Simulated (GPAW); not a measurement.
# HfB (Fm-3m) in GPAW: single point with LDA+U

Aim: the single point of HfB with LDA+U.

Program: GPAW 26.7.0. These are calculated values, not measurements. Logs are shortened: lines on timing, memory, paths and dates and some standing lists are left out, and cuts for length are marked. The log counts tension as positive stress, the text compression.

## 1. The structure

It takes space group Fm-3m (No. 225, cubic). Conventional cell: a = 4.620 Å, b = 4.620 Å, c = 4.620 Å, α = 90.00°, β = 90.00°, γ = 90.00°. Hf (site symmetry m-3m) has 6 B at 2.31 Å as nearest neighbours. B (site symmetry m-3m) is surrounded by 6 Hf at 2.31 Å.

## 2. Single point, LDA+U

Contents of run.py:

```python
from ase.dft.bandgap import bandgap
from ase.io import read, write
from ase.units import GPa
from gpaw import GPAW, PW

atoms = read('HfB.xyz')

calc = GPAW(mode=PW(550),
            xc='LDA',
            kpts={'size': (8, 8, 8), 'gamma': True},
            occupations={'name': 'fermi-dirac', 'width': 0.05},
            setups={'Hf': ':d,4.5'},
            nbands=17,
            maxiter=120,
            txt='gpaw.txt')
atoms.calc = calc
energy = atoms.get_potential_energy()
forces = atoms.get_forces()
stress = atoms.get_stress()
calc.write('gs.gpw')
write('result.traj', atoms)
print(f'Energy: {energy:.6f} eV')
print('Forces (eV/A):')
print(forces.round(4))
print('Stress (GPa):', (stress / GPa).round(3))
print('Fermi level:', round(calc.get_fermi_level(), 4), 'eV')
print(f'Gap: {bandgap(calc)[0]:.4f} eV, direct: {bandgap(calc, direct=True)[0]:.4f} eV')
```

Contents of HfB.xyz:

```xyz
2
Lattice="0.0000000000 2.3100000000 2.3100000000 2.3100000000 0.0000000000 2.3100000000 2.3100000000 2.3100000000 0.0000000000" Properties=species:S:1:pos:R:3 pbc="T T T"
Hf     2.3100000000      2.3100000000      2.3100000000
B      0.0000000000      0.0000000000      0.0000000000
```

Potentials or basis: the program's PAW data sets (release 1.2.1) made for this functional, pw.

On the command line:

```console
$ OMP_NUM_THREADS=1 python run.py
```

gpaw.txt:

```text
__  _  _
 | _ |_)|_||  |
 |__||  | ||/\| - 26.7.0

Input parameters:
  mode=PW(ecut=550.0),
  kpts=MonkhorstPack(size=(8, 8, 8), gamma=True),
  maxiter=120,
  nbands=17,
  occupations=Occupations(name='fermi-dirac', width=0.05),
  setups={'Hf': ':d,4.5'},
  xc=XC(name='LDA')

Diagonalizing LCAO Hamiltonian
Converting LCAO to pw mode

               Hf

       B

Atoms  # Å, Bohr magnetons
|   | symbol |        x |        y |        z |    initial magnetic moments |
|---|--------|----------|----------|----------|-----------------------------|
| 0 |     Hf | 2.310000 | 2.310000 | 2.310000 | ( 0.0000,  0.0000,  0.0000) |
| 1 |      B | 0.000000 | 0.000000 | 0.000000 | ( 0.0000,  0.0000,  0.0000) |

Unit cell  # Å
| periodic |        x |        y |        z |  lengths |    angles |
|----------|----------|----------|----------|----------|-----------|
|      yes | 0.000000 | 2.310000 | 2.310000 | 3.266833 | 60.000000 |
|      yes | 2.310000 | 0.000000 | 2.310000 | 3.266833 | 60.000000 |
|      yes | 2.310000 | 2.310000 | 0.000000 | 3.266833 | 60.000000 |

Number of symmetries: 48
Symmetry operations  # r_c * U_cc + t_c -> r_c
|    | kind |            matrix            |
|----|------|------------------------------|
|  0 |  σ   |  1, 0, 0,  1, 0,-1,  1,-1, 0 |
|  1 |  C2  |  1, 0, 0,  1,-1, 0,  1, 0,-1 |
|  2 |  E   |  1, 0, 0,  0, 1, 0,  0, 0, 1 |
|  3 |  σ   |  1, 0, 0,  0, 0, 1,  0, 1, 0 |
|  4 |  C4  |  1, 0,-1,  1, 0, 0,  1,-1, 0 |
|  5 |  S6  |  1, 0,-1,  1,-1, 0,  1, 0, 0 |
|  6 |  σ   |  1, 0,-1,  0, 1,-1,  0, 0,-1 |
|  7 |  C3  |  1, 0,-1,  0, 0,-1,  0, 1,-1 |
|  8 |  S6  |  1,-1, 0,  1, 0, 0,  1, 0,-1 |
|  9 |  C4  |  1,-1, 0,  1, 0,-1,  1, 0, 0 |
| 10 |  C3  |  1,-1, 0,  0,-1, 1,  0,-1, 0 |
| 11 |  σ   |  1,-1, 0,  0,-1, 0,  0,-1, 1 |
| 12 |  σ   |  0, 1, 0,  1, 0, 0,  0, 0, 1 |
| 13 |  C4  |  0, 1, 0,  0, 1,-1, -1, 1, 0 |
| 14 |  C3  |  0, 1, 0,  0, 0, 1,  1, 0, 0 |
| 15 |  S6  |  0, 1, 0, -1, 1, 0,  0, 1,-1 |
| 16 |  C2  |  0, 1,-1,  1, 0,-1,  0, 0,-1 |
| 17 |  σ   |  0, 1,-1,  0, 1, 0, -1, 1, 0 |
| 18 |  S4  |  0, 1,-1,  0, 0,-1,  1, 0,-1 |
| 19 |  C4  |  0, 1,-1, -1, 1, 0,  0, 1, 0 |
| 20 |  C3  |  0, 0, 1,  1, 0, 0,  0, 1, 0 |
| 21 |  σ   |  0, 0, 1,  0, 1, 0,  1, 0, 0 |
| 22 |  S6  |  0, 0, 1,  0,-1, 1, -1, 0, 1 |
| 23 |  C4  |  0, 0, 1, -1, 0, 1,  0,-1, 1 |
| 24 |  S4  |  0, 0,-1,  1, 0,-1,  0, 1,-1 |
| 25 |  C3  |  0, 0,-1,  0, 1,-1,  1, 0,-1 |
| 26 |  C2  |  0, 0,-1,  0,-1, 0, -1, 0, 0 |
| 27 |  S6  |  0, 0,-1, -1, 0, 0,  0,-1, 0 |
| 28 |  S4  |  0,-1, 1,  1,-1, 0,  0,-1, 0 |
| 29 |  C4  |  0,-1, 1,  0, 0, 1, -1, 0, 1 |
| 30 |  C2  |  0,-1, 1,  0,-1, 0,  1,-1, 0 |
| 31 |  σ   |  0,-1, 1, -1, 0, 1,  0, 0, 1 |
| 32 |  C3  |  0,-1, 0,  1,-1, 0,  0,-1, 1 |
| 33 |  S6  |  0,-1, 0,  0, 0,-1, -1, 0, 0 |
| 34 |  S4  |  0,-1, 0,  0,-1, 1,  1,-1, 0 |
| 35 |  C2  |  0,-1, 0, -1, 0, 0,  0, 0,-1 |
| 36 |  C2  | -1, 1, 0,  0, 1, 0,  0, 1,-1 |
| 37 |  S6  | -1, 1, 0,  0, 1,-1,  0, 1, 0 |
| 38 |  S4  | -1, 1, 0, -1, 0, 1, -1, 0, 0 |
| 39 |  C3  | -1, 1, 0, -1, 0, 0, -1, 0, 1 |
| 40 |  S6  | -1, 0, 1,  0, 0, 1,  0,-1, 1 |
| 41 |  C2  | -1, 0, 1,  0,-1, 1,  0, 0, 1 |
| 42 |  C3  | -1, 0, 1, -1, 1, 0, -1, 0, 0 |
| 43 |  S4  | -1, 0, 1, -1, 0, 0, -1, 1, 0 |
| 44 |  C2  | -1, 0, 0,  0, 0,-1,  0,-1, 0 |
[... 70 lines left out ...]
    |   5s |  2.000 |     -66.988 |    1.397 |
    |   6s |  2.000 |      -5.250 |    1.397 |
    |   5p |  6.000 |     -35.740 |    1.307 |
    |   6p |  0.000 |      -1.470 |    1.307 |
    |   5d |  2.000 |      -2.880 |    1.334 |
    |    d |        |      24.331 |    1.334 |

    Using partial waves for Hf as LCAO basis

  B:
    name:    Boron
    Z:       5.0
    valence: 3
    core:    2
    charge:  0.0  # [|e|]
    compensation charges:
      type: gauss
      rc: 0.20  # [Å]
      lmax: 2
    cutoffs:
      filter: 1.14  # [Å]
      core: 1.42  # [Å]
    projectors
    | kind |    occ | energy [eV] | rcut [Å] |
    |------|--------|-------------|----------|
    |   2s |  2.000 |      -9.383 |    0.635 |
    |   2p |  1.000 |      -3.714 |    0.635 |
    |    s |        |      17.828 |    0.635 |
    |    p |        |      23.498 |    0.635 |
    |    d |        |       0.000 |    0.635 |

    Using partial waves for B as LCAO basis

Reference energy: -410303.942772  # eV

eigensolver:
  PPCG
  Converge bands: occupied
  niter=2

density mixing:
  MSR1-Mixer
  Pratt-step length: 0.05
  Maximum mixing coefficient: 0.75
  Old densities: 10
  SVD Regularization: 0.005
  Good broyden scale: 1.0
  Trust region scale: 1.0
  Backstep threshold: 4.0
  History deletion threshold: 6.0
  Fourier metric: weight=20.0, sigma=0.015

occupation numbers:
  Fermi-Dirac:
    width: 0.0500  # eV

poisson solver:
  ecut: 4400.0  # eV

xc functional:
  name: None

convergence criteria:
- Maximum [total energy] change in last 3 cyles: 0.0005 eV / valence electron
- Maximum integral of absolute [dens]ity change: 0.0001 electrons / valence electron
- Maximum integral of absolute [eigenst]ate change: 4e-08 eV^2 / valence electron
maximum number of iterations: 120

SCF iterations
|iter     | |      energy | eigst |  dens |
|---------|-|-------------|-------|-------|
|iter:   1| |  -13.856998 | -0.27 |       |
|iter:   2| |  -13.502286 | -2.52 | -0.86 |
|iter:   3| |  -12.348117 | -1.45 | -0.91 |
|iter:   4| |  -12.408656 | -3.31 | -1.72 |
|iter:   5| |  -12.444295 | -3.10 | -2.00 |
|iter:   6| |  -12.445791 | -4.36 | -2.69 |
|iter:   7| |  -12.446136c| -5.26 | -3.19 |
|iter:   8| |  -12.446144c| -6.59 | -4.01c|
|iter:   9| |  -12.446144c| -7.50c| -4.78c|

Converged in 9 steps
Energy contributions relative to reference atoms: (reference = -410303.942772)

Energy contributions:
  Kinetic:          35.085689
  Coulomb:         -30.961686
  Zero:             -0.431486
  External:          0.000000
  Xc:              -16.133216
  Entropy:          -0.010888
  Spinorbit:         0.000000
  ----------------------------
  Free energy:     -12.451588
  Extrapolated:    -12.446144

dipole moment: (-7.116383, -7.116383, -7.116383)  # |e|*Ang

Fermi level: 10.729
Eigenvalues  # (at kpt = [0.000, 0.000, 0.000])
| band index |      eig [eV] | occ [0-2] |
|------------|---------------|-----------|
|          0 |       -49.976 |     2.000 |
|          1 |       -18.657 |     2.000 |
|          2 |       -18.657 |     2.000 |
|          3 |       -18.657 |     2.000 |
|          4 |         0.817 |     2.000 |
|          5 |        13.732 |     0.000 |
|          6 |        13.732 |     0.000 |
|          7 |        13.732 |     0.000 |
|          8 |        14.463 |     0.000 |
|          9 |        14.463 |     0.000 |
|         10 |        14.463 |     0.000 |
|         11 |        14.865 |     0.000 |
|         12 |        14.865 |     0.000 |
|        ... |               |           |
|         16 |        37.310 |     0.000 |

No gap
No difference between direct/indirect transitions

Forces  # eV/Ang
|       x |        y |        z |
|---------|----------|----------|
| 0.00000 | -0.00000 | -0.00000 |  # Hf   0
| 0.00000 |  0.00000 |  0.00000 |  # B    1

Stress tensor  # eV/Ang^3
|         x |         y |         z |
|-----------|-----------|-----------|
| -0.228897 |  0.000000 | -0.000000 |
|  0.000000 | -0.228897 |  0.000000 |
| -0.000000 |  0.000000 | -0.228897 |

# Writing to gs.gpw (mode='')
```

stdout:

```text
Energy: -12.446144 eV
Forces (eV/A):
[[ 0. -0. -0.]
 [ 0.  0.  0.]]
Stress (GPa): [-36.673 -36.673 -36.673   0.     -0.      0.   ]
Fermi level: 10.7292 eV
Gap: 0.0000 eV, direct: 0.0000 eV
```

It took 7.8 s on 1 thread of Arm Neoverse V2, shared host; peak memory 0.14 GiB.

These settings aren't checked as converged: the numbers below hold their error.

Results:

- Free energy: -12.4516 eV
- Pressure: 36.7 GPa
- Band gap on the k mesh: none (metal or under the smearing width)

Caveat: the cutoff is short for stress and forces, so pressures can be off by a GPa or more; the pressure on the cell as given is tens of GPa; U without spin polarisation on a metal has little footing; the U is typed as a test and isn't derived for this compound.

## 3. The reference run

An earlier run on the cell as given: functional PBEsol; potentials or basis PAW data sets generated in the run's folder for this functional; cutoff 800 eV; basis pw; k mesh 10 × 10 × 10; occupations fermi-dirac, width 0.05 eV; no spin polarisation.

- Pressure: 25.6 GPa
- Band gap on the k mesh: none (metal or under the smearing width)
